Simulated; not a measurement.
**ClF5: a trial structure relaxed**

Where does ClF5 go from the start given, structure listed in a database for this formula (Cmc2_1, No. 36)?

Method: DFT PBE, scalar-relativistic, plane waves, PAW.

## Step 1: The starting structure

The structure is orthorhombic, space group Cmc2_1 (No. 36). Conventional cell: a = 6.168 Å, b = 7.107 Å, c = 7.547 Å, α = 90.00°, β = 90.00°, γ = 90.00°. Cl (site symmetry m) has 5 F at 1.61 to 1.72 Å as nearest neighbours. F (site symmetry 1) is surrounded by 1 Cl at 1.69 Å. F (site symmetry m) is surrounded by 1 Cl at 1.68 Å. Around F (site symmetry m) lie 1 Cl at 1.61 Å. Around F (site symmetry m) lie 1 Cl at 1.72 Å.

As a file:

```
CELL_PARAMETERS angstrom
3.08394 -3.55349 0.00000
3.08394 3.55349 0.00000
0.00000 0.00000 7.54748
ATOMIC_POSITIONS crystal
Cl 0.82212 0.17788 0.69005
Cl 0.17788 0.82212 0.19005
F 0.08379 0.46304 0.68133
F 0.91621 0.53696 0.18133
F 0.46304 0.08379 0.18133
F 0.53696 0.91621 0.68133
F 0.65350 0.34650 0.84573
F 0.34650 0.65350 0.34573
F 0.65500 0.34500 0.54644
F 0.34500 0.65500 0.04644
F 0.97107 0.02893 0.51112
F 0.02893 0.97107 0.01112
```

## Step 2: Quick check of gap, pressure and forces

The input, input.yaml:

```yaml
crystal:
  lattice:
    - [3.08393779, -3.55349189, 0.0]
    - [3.08393779, 3.55349189, 0.0]
    - [0.0, 0.0, 7.54747769]
  atoms:
    - { symbol: Cl, position: [0.82212274, 0.17787726, 0.69004902] }
    - { symbol: Cl, position: [0.17787726, 0.82212274, 0.19004902] }
    - { symbol: F, position: [0.08379067, 0.46304195, 0.68132762] }
    - { symbol: F, position: [0.91620933, 0.53695805, 0.18132762] }
    - { symbol: F, position: [0.46304195, 0.08379067, 0.18132762] }
    - { symbol: F, position: [0.53695805, 0.91620933, 0.68132762] }
    - { symbol: F, position: [0.65350374, 0.34649626, 0.84573239] }
    - { symbol: F, position: [0.34649626, 0.65350374, 0.34573239] }
    - { symbol: F, position: [0.65500156, 0.34499844, 0.54644055] }
    - { symbol: F, position: [0.34499844, 0.65500156, 0.04644055] }
    - { symbol: F, position: [0.9710741, 0.0289259, 0.51112379] }
    - { symbol: F, position: [0.0289259, 0.9710741, 0.01112379] }
basis:
  ecutwfc: 420
kpoints:
  mp_grid: { grid: [4, 4, 4] }
hamiltonian:
  xc: pbe
scf:
  occupations: { method: gaussian, width: 0.1 }
  lower_state_search: "off"
output:
  forces: true
  stress: true
  eigenvalues: true
```

Launch:

```console
> dft run input.yaml --threads 1 --pin off --max-ram 2560MiB --backend cpu --events-out ev --progress --plain --runs-dir out
```

What it wrote, shortened:

```text
[...]
SCF converged after 9 iterations
Free energy (F): -10222.088885 eV
[...]
E sigma→0 (E₀):  -10222.088885 eV
Fermi energy:    1.324690 eV
[...]
--- Forces (eV/Å), atoms counted from 1 ---
  atom   1  Cl     0.00000000    -0.17386843     0.11328380
  atom   2  Cl     0.00000000     0.17386843     0.11328380
  atom   3  F      0.35565653    -0.06064950     0.06840009
  atom   4  F     -0.35565653     0.06064950     0.06840009
  atom   5  F      0.35565653     0.06064950     0.06840009
  atom   6  F     -0.35565653    -0.06064950     0.06840009
  atom   7  F      0.00000000     0.19591055     0.32497123
  atom   8  F      0.00000000    -0.19591055     0.32497123
[...]
--- Stress (GPa, compression-positive) ---
        4.386446      -0.000000       0.000000
       -0.000000       4.182405      -0.000000
        0.000000      -0.000000       4.211595
  P = ⅓ Tr σ = 4.2601 GPa (42.601 kbar)
--- Band table (eV; the first three rows and the last of 21) ---
[...]
```

Wall time 12 s (1 thread of Intel Xeon Platinum 8488C (Sapphire Rapids), shared host); peak memory 0.44 GiB.

Read-out: pressure 4.3 GPa, largest force 0.57 eV/Å, gap on this mesh 3.53 eV. With stress or forces this large, a rough relaxation on a coarse mesh goes ahead of the careful one.

(Part 1 of 4 ends here.)
